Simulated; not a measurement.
# MgTl: ab initio molecular dynamics

This session takes MgTl and sets out to run short molecular dynamics at set temperatures.

Program: an electronic-structure code. Level of theory: DFT PBEsol, scalar-relativistic, plane waves, PAW. These are calculated values, not measurements.

## (1) The structure to begin with

It takes space group Pm-3m (No. 221, cubic). Conventional cell: a = 3.635 Å, b = 3.635 Å, c = 3.635 Å, α = 90.00°, β = 90.00°, γ = 90.00°. Mg (site symmetry m-3m) has 8 Tl at 3.15 Å as nearest neighbours. Tl (site symmetry m-3m) has 8 Mg at 3.15 Å as nearest neighbours.

Structure file:

```xyz
16
Lattice="7.2700 0.0000 0.0000 0.0000 -7.2700 0.0000 0.0000 0.0000 -7.2700" Properties=species:S:1:pos:R:3 pbc="T T T"
Mg    0.0000   -3.6350   -3.6350
Mg    0.0000   -3.6350    0.0000
Mg    0.0000    0.0000   -3.6350
Mg    0.0000    0.0000    0.0000
Mg    3.6350   -3.6350   -3.6350
Mg    3.6350   -3.6350    0.0000
Mg    3.6350    0.0000   -3.6350
Mg    3.6350    0.0000    0.0000
Tl    1.8175   -1.8175   -1.8175
Tl    1.8175   -1.8175   -5.4525
Tl    1.8175   -5.4525   -1.8175
Tl    1.8175   -5.4525   -5.4525
Tl    5.4525   -1.8175   -1.8175
Tl    5.4525   -1.8175   -5.4525
Tl    5.4525   -5.4525   -1.8175
Tl    5.4525   -5.4525   -5.4525
```

The cell is taken as given, not relaxed at this level.

## (2) Reference: the perfect supercell

The input, input.yaml:

```yaml
crystal:
  lattice:
    - [7.27, 0.0, 0.0]
    - [0.0, -7.27, 0.0]
    - [0.0, 0.0, -7.27]
  atoms:
    - { symbol: Mg, position: [0.0, 0.5, 0.5] }
    - { symbol: Mg, position: [0.0, 0.5, 0.0] }
    - { symbol: Mg, position: [0.0, 0.0, 0.5] }
    - { symbol: Mg, position: [0.0, 0.0, 0.0] }
    - { symbol: Mg, position: [0.5, 0.5, 0.5] }
    - { symbol: Mg, position: [0.5, 0.5, 0.0] }
    - { symbol: Mg, position: [0.5, 0.0, 0.5] }
    - { symbol: Mg, position: [0.5, 0.0, 0.0] }
    - { symbol: Tl, position: [0.25, 0.25, 0.25] }
    - { symbol: Tl, position: [0.25, 0.25, 0.75] }
    - { symbol: Tl, position: [0.25, 0.75, 0.25] }
    - { symbol: Tl, position: [0.25, 0.75, 0.75] }
    - { symbol: Tl, position: [0.75, 0.25, 0.25] }
    - { symbol: Tl, position: [0.75, 0.25, 0.75] }
    - { symbol: Tl, position: [0.75, 0.75, 0.25] }
    - { symbol: Tl, position: [0.75, 0.75, 0.75] }
  symmetry: { detect: false }
basis:
  ecutwfc: 420
kpoints:
  mp_grid: { grid: [2, 2, 2], shift: [0.5, 0.5, 0.5] }
hamiltonian:
  xc: pbesol
scf:
  occupations: { method: gaussian, width: 0.1 }
output:
  forces: true
  stress: true
  eigenvalues: true
```

Started as:

```sh
$ dft run input.yaml --threads 4 --pin off --max-ram 5120MiB --backend cpu --events-out ev --progress --plain --runs-dir out
```

What it wrote, cut to the lines that bear on the results:

```text
Warning: RAYON_NUM_THREADS=4 ignored (pool sized by the plan → 4); use --threads N
[...]
Pseudopotentials: kind: paw
Pseudopotential: Mg, paw, valence charge 10, recommended cutoff 420 eV (normal), Mg.paw
Pseudopotential: Tl, paw, valence charge 13, recommended cutoff 420 eV (normal), Tl.paw
Functional definition: PBEsol
[...]
Crystal: 16 atoms, lattice volume = 384.241 Å³
Basis set: ecut = 420 eV, 7497 PW (Γ), exchange–correlation on 100×100×100 points (8 copies of the dense FFT grid, shifted against one another)
Bands: 111, of which v1, the nominal top of the filled ones, is band 92 counted from 1 (91 counted from 0)
Symmetry: 1 space group operations
k-points: 4 of 8 (time reversal used)
[...]
SCF iter   1: F=—  HF=-105665.051975 eV  |F-HF|=—  |Δ(HF+E_count)|=         —  Δρ=4.03e-3  dr2=1.13e-1  ethr=1.77e-3  ⟨swp⟩=7.0  Hψ=2012  notcnv=0
[...]
SCF iter   6: F=-105665.002000 eV  HF=-105665.002000 eV  |F-HF|=1.74e-8  |Δ(HF+E_count)|=   4.92e-8  Δρ=2.87e-6  dr2=3.46e-8  ethr=5.43e-11  ⟨swp⟩=8.0  Hψ=1660  notcnv=0
[...]
SCF converged after 6 iterations
Free energy (F): -105665.002000 eV
[...]
E sigma→0 (E₀):  -105665.002000 eV
Fermi energy:    9.164628 eV
[...]
--- Forces (eV/Å), atoms counted from 1 ---
  atom   1  Mg    -0.00000065     0.00000108    -0.00000004
  atom   2  Mg    -0.00000114     0.00000090     0.00000004
  atom   3  Mg    -0.00000112    -0.00000107    -0.00000011
  atom   4  Mg    -0.00000065    -0.00000104     0.00000003
  atom   5  Mg     0.00000066     0.00000098    -0.00000007
  atom   6  Mg     0.00000119     0.00000108     0.00000011
  atom   7  Mg     0.00000112    -0.00000096    -0.00000007
  atom   8  Mg     0.00000070    -0.00000113     0.00000000
[...]
--- Stress (GPa, compression-positive) ---
       -2.045492       0.000000       0.000000
        0.000000      -2.045492       0.000000
        0.000000       0.000000      -2.045492
  P = ⅓ Tr σ = -2.0455 GPa (-20.455 kbar)
--- Band table (eV) ---
[...]
```

Run time: 7.2 s. Hardware: 4 threads of an Arm CPU, shared host; peak memory 0.99 GiB.

## (3) The perfect supercell under the smearing of the next run

Edit input.yaml of step 2 so:

```diff
@@ -22,3 +22,2 @@
     - { symbol: Tl, position: [0.75, 0.75, 0.75] }
-  symmetry: { detect: false }
 basis:
@@ -30,3 +29,3 @@
 scf:
-  occupations: { method: gaussian, width: 0.1 }
+  occupations: { method: fermi_dirac, width: 0.05 }
 output:
```

Started as:

```sh
$ dft run input.yaml --threads 4 --pin off --max-ram 5120MiB --backend cpu --events-out ev --progress --plain --runs-dir out
```

What it wrote, cut to the lines that bear on the results:

```text
[...]
SCF converged after 6 iterations
Free energy (F): -105665.002074 eV
[...]
E sigma→0 (E₀):  -105665.001729 eV
Entropy (-TS):   -0.000690 eV (-0.043 meV/atom)
Fermi energy:    9.177873 eV
[...]
--- Forces (eV/Å), atoms counted from 1 ---
  atom   1  Mg     0.00000000     0.00000000     0.00000000
  atom   2  Mg     0.00000000     0.00000000     0.00000000
  atom   3  Mg     0.00000000     0.00000000    -0.00000000
  atom   4  Mg     0.00000000     0.00000000     0.00000000
  atom   5  Mg     0.00000000     0.00000000    -0.00000000
  atom   6  Mg     0.00000000     0.00000000     0.00000000
  atom   7  Mg     0.00000000     0.00000000     0.00000000
  atom   8  Mg     0.00000000     0.00000000    -0.00000000
[...]
--- Stress (GPa, compression-positive) ---
       -2.044264      -0.000000      -0.000000
        0.000000      -2.044264      -0.000000
       -0.000000       0.000000      -2.044264
  P = ⅓ Tr σ = -2.0443 GPa (-20.443 kbar)
--- Band table (eV) ---
[...]
```

Run time: 2.1 s. Hardware: 4 threads of an Arm CPU, shared host; peak memory 0.55 GiB.

## (4) Molecular dynamics, 450 K

32 steps of 6 fs with no thermostat (constant energy), velocities drawn for 450 K, at 1.01 times the reference volume.

Edit input.yaml of step 3 so:

```diff
@@ -2,5 +2,5 @@
   lattice:
-    - [7.27, 0.0, 0.0]
-    - [0.0, -7.27, 0.0]
-    - [0.0, 0.0, -7.27]
+    - [7.2941530014, 0.0, 0.0]
+    - [0.0, -7.2941530014, 0.0]
+    - [0.0, 0.0, -7.2941530014]
   atoms:
@@ -30,2 +30,4 @@
   occupations: { method: fermi_dirac, width: 0.05 }
+  lower_state_search: "off"
+  convergence: { dr2_threshold: 1.0e-07 }
 output:
@@ -33,2 +35,8 @@
   stress: true
-  eigenvalues: true
+md:
+  timestep: 6.0
+  n_steps: 32
+  ensemble: nve
+  temperature: 450.0
+  initial_velocities: maxwell_boltzmann
+  seed: 80862
```

Started as:

```sh
$ dft run input.yaml --threads 4 --pin off --max-ram 5120MiB --backend cpu --events-out ev --progress --plain --runs-dir out
```

What it wrote, cut to the lines that bear on the results:

```text
Warning: md: disabling space-group detection — thermal motion breaks the input geometry's symmetry, so no spatial operation reduces the k-mesh or symmetrises the density; time reversal is kept, so that k and −k are solved as one point where they differ and the mesh holds both, and exact [...]
Warning: output.stress: scf.convergence.dr2_threshold = 1e-7 eV (the SCF's general default) is looser than the 1.6e-9 eV advised for a printed stress (1e-10 eV for each atom of the cell: 16). What an SCF threshold leaves in a stress goes as its square root, and in the free energy as the [...]
Warning: RAYON_NUM_THREADS=4 ignored (pool sized by the plan → 4); use --threads N
[...]
[... 4 set-up lines as earlier in the session ...]
[...]
Crystal: 16 atoms, lattice volume = 388.083 Å³
Basis set: ecut = 420 eV, 7521 PW (Γ), exchange–correlation on 100×100×100 points (8 copies of the dense FFT grid, shifted against one another)
[...]
md step    32: t =   192.00 fs  T =   164.2 K  F+E_penalty+E_count = -105664.39304222 eV  E_kin = 0.318403 eV  conserved = -105664.07463923 eV  P_inst = -1.3898 GPa  (6 SCF iters)
SCF converged after 6 iterations
Free energy (F): -105664.393042 eV
[...]
E sigma→0 (E₀):  -105664.392812 eV
Entropy (-TS):   -0.000461 eV (-0.029 meV/atom)
Fermi energy:    9.054676 eV
[...]
--- Forces (eV/Å), atoms counted from 1 ---
  atom   1  Mg     0.04321028     0.06691391     0.20989233
  atom   2  Mg    -0.22842629    -0.04078798     0.03512941
  atom   3  Mg     0.09228115    -0.26513097    -0.14858100
  atom   4  Mg    -0.13139856    -0.03522421    -0.18133802
  atom   5  Mg    -0.25674109     0.39676960     0.28938049
  atom   6  Mg     0.22135191     0.01217425     0.24177154
  atom   7  Mg     0.26242433    -0.07526650     0.06490182
  atom   8  Mg     0.41214116    -0.19356657    -0.32745988
[...]
--- Stress (GPa, compression-positive) ---
       -1.363618      -0.141272      -0.145270
       -0.141272      -1.440155       0.124800
       -0.145270       0.124800      -1.646004
  P = ⅓ Tr σ = -1.4833 GPa (-14.833 kbar)
--- MD trajectory: 32 steps, t = 0.0 → 192.0 fs ---
  final state: T = 164.2 K   F+E_penalty+E_count = -105664.39304222 eV   E_kin = 0.318403 eV
  conserved energy: peak-to-peak 3.700e-3 eV (2.312e-4 eV/atom) over 192.0 fs
```

It took 3.4 min on 4 threads of an Arm CPU, shared host; peak memory 1.1 GiB.

## (5) Traces and frames

Step by step (energy changes from step 0; pressure with its kinetic part):

| time (fs) | T (K) | potential (meV/atom) | conserved (meV/atom) | pressure (GPa) |
| --- | --- | --- | --- | --- |
| 0.0 | 450 | 0.0 | 0.00 | -2.2 |
| 6.0 | 442 | 1.0 | 0.01 | -2.2 |
| 12.0 | 417 | 4.0 | 0.03 | -2.1 |
| 18.0 | 380 | 8.6 | 0.07 | -2.0 |
| 24.0 | 335 | 14.0 | 0.11 | -1.9 |
| 30.0 | 289 | 19.6 | 0.16 | -1.8 |
| 36.0 | 250 | 24.5 | 0.21 | -1.7 |
| 42.0 | 221 | 28.0 | 0.23 | -1.6 |
| 48.0 | 206 | 29.7 | 0.23 | -1.6 |
| 54.0 | 207 | 29.7 | 0.21 | -1.6 |
| 60.0 | 218 | 28.3 | 0.17 | -1.6 |
| 66.0 | 236 | 26.0 | 0.13 | -1.6 |
| 72.0 | 256 | 23.7 | 0.09 | -1.7 |
| 78.0 | 271 | 21.8 | 0.07 | -1.7 |
| 84.0 | 280 | 20.7 | 0.06 | -1.7 |
| 90.0 | 281 | 20.6 | 0.07 | -1.7 |
| 96.0 | 275 | 21.3 | 0.08 | -1.7 |
| 102.0 | 264 | 22.6 | 0.10 | -1.7 |
| 108.0 | 251 | 24.3 | 0.11 | -1.7 |
| 114.0 | 235 | 26.2 | 0.12 | -1.7 |
| 120.0 | 219 | 28.1 | 0.12 | -1.6 |
| 126.0 | 204 | 30.0 | 0.12 | -1.6 |
| 132.0 | 189 | 31.8 | 0.13 | -1.6 |
| 138.0 | 176 | 33.3 | 0.14 | -1.5 |
| 144.0 | 165 | 34.7 | 0.14 | -1.5 |
| 150.0 | 157 | 35.6 | 0.15 | -1.5 |
| 156.0 | 153 | 36.1 | 0.15 | -1.5 |
| 162.0 | 153 | 36.2 | 0.14 | -1.5 |
| 168.0 | 155 | 35.9 | 0.13 | -1.5 |
| 174.0 | 160 | 35.3 | 0.12 | -1.4 |
| 180.0 | 164 | 34.7 | 0.10 | -1.4 |
| 186.0 | 166 | 34.4 | 0.08 | -1.4 |
| 192.0 | 164 | 34.7 | 0.07 | -1.4 |

Positions and forces at chosen times:

```xyz
16
Lattice="7.294 0.000 0.000 0.000 -7.294 0.000 0.000 0.000 -7.294" Properties=species:S:1:pos:R:3:forces:R:3 pbc="T T T" time_fs=126.0 T_K=204
Mg    0.009   -3.567   -3.540   -0.434   -0.253   -0.143
Mg   -0.211   -3.583   -0.034    0.427    0.238   -0.178
Mg    0.036    0.057   -3.704   -0.034   -0.033    0.041
Mg    0.071   -0.107    0.000    0.329   -0.097    0.061
Mg    3.660   -3.710   -3.657    0.251   -0.271   -0.106
Mg    3.780   -3.585   -0.034   -0.332   -0.254    0.070
Mg    3.609    0.120   -3.713    0.072    0.149   -0.072
Mg    3.638   -0.044    0.020   -0.407    0.208    0.132
Tl    1.849   -2.143   -1.951   -0.007    0.687    0.594
Tl    1.806   -1.797   -5.267    0.025    0.118   -0.526
Tl    1.926   -5.544   -1.789   -0.111    0.038    0.164
Tl    1.692   -5.245   -5.535    0.327   -0.411   -0.128
Tl    5.289   -1.719   -1.815    0.380   -0.015   -0.287
Tl    5.365   -1.762   -5.525    0.190    0.024    0.324
Tl    5.653   -5.654   -1.733   -0.343    0.178   -0.375
Tl    5.596   -5.331   -5.552   -0.333   -0.307    0.428
16
Lattice="7.294 0.000 0.000 0.000 -7.294 0.000 0.000 0.000 -7.294" Properties=species:S:1:pos:R:3:forces:R:3 pbc="T T T" time_fs=192.0 T_K=164
Mg   -0.208   -3.557   -3.684    0.043    0.067    0.210
Mg    0.001   -3.413   -0.112   -0.228   -0.041    0.035
Mg    0.004    0.086   -3.551    0.092   -0.265   -0.149
Mg    0.163   -0.178    0.075   -0.131   -0.035   -0.181
Mg    3.919   -3.997   -3.706   -0.257    0.397    0.289
Mg    3.680   -3.670   -0.201    0.221    0.012    0.242
Mg    3.487    0.122   -3.719    0.262   -0.075    0.065
Mg    3.373    0.122    0.339    0.412   -0.194   -0.327
Tl    1.881   -2.162   -1.961    0.030    0.492   -0.104
Tl    1.821   -1.780   -5.240   -0.048   -0.287   -0.172
Tl    1.939   -5.559   -1.772   -0.264    0.157   -0.044
Tl    1.662   -5.236   -5.562    0.074   -0.049    0.193
Tl    5.263   -1.661   -1.847    0.179   -0.115    0.082
Tl    5.348   -1.723   -5.522    0.028   -0.107    0.005
Tl    5.664   -5.733   -1.706   -0.361    0.342    0.078
Tl    5.620   -5.336   -5.570   -0.053   -0.298   -0.222
```

Pair distribution functions g(r) over the second half, up to half the cell's height:

```csv
r (Å),Mg-Tl,Mg-Mg,Tl-Tl
2.65,0.0,0.0,0.0
2.75,0.0,0.0,0.0
2.85,0.8,0.0,0.0
2.95,3.1,0.0,0.0
3.05,6.4,0.0,0.0
3.15,9.1,0.2,0.0
3.25,6.5,0.8,0.6
3.35,4.2,1.3,2.0
3.45,0.6,1.6,3.0
3.55,0.2,3.2,3.6
```

## (6) Results

| quantity | value |
| --- | --- |
| mean temperature, second half (450 K run) | 191 K, spread 41 K |
| mean pressure, second half (450 K run) | -1.5 GPa |
| mean potential energy above the perfect cell (450 K run) | 35 meV/atom |
| mean square move, first to last frame (450 K run) | Mg 0.09, Tl 0.07 Å² |
| largest change of the conserved energy (450 K run) | 0.23 meV/atom |

In words: Over the second half of the 450 K run the temperature averages 191 K, with a standard deviation of 41 K; without a thermostat part of the starting kinetic energy has gone into potential energy. The conserved energy moves by 0.23 meV/atom, 0.4 % of the kinetic energy at the starting temperature, which is small. Among the stored frames no atom gets farther than 0.5 Å from its first place (drift of the whole removed), against a shortest distance of 3.16 Å, so within this short run the atoms stay near their sites. The time step is on the long side for these atoms. The trajectories are far too short for converged averages. Spin-orbit coupling is left out, which matters for the bands of Tl.
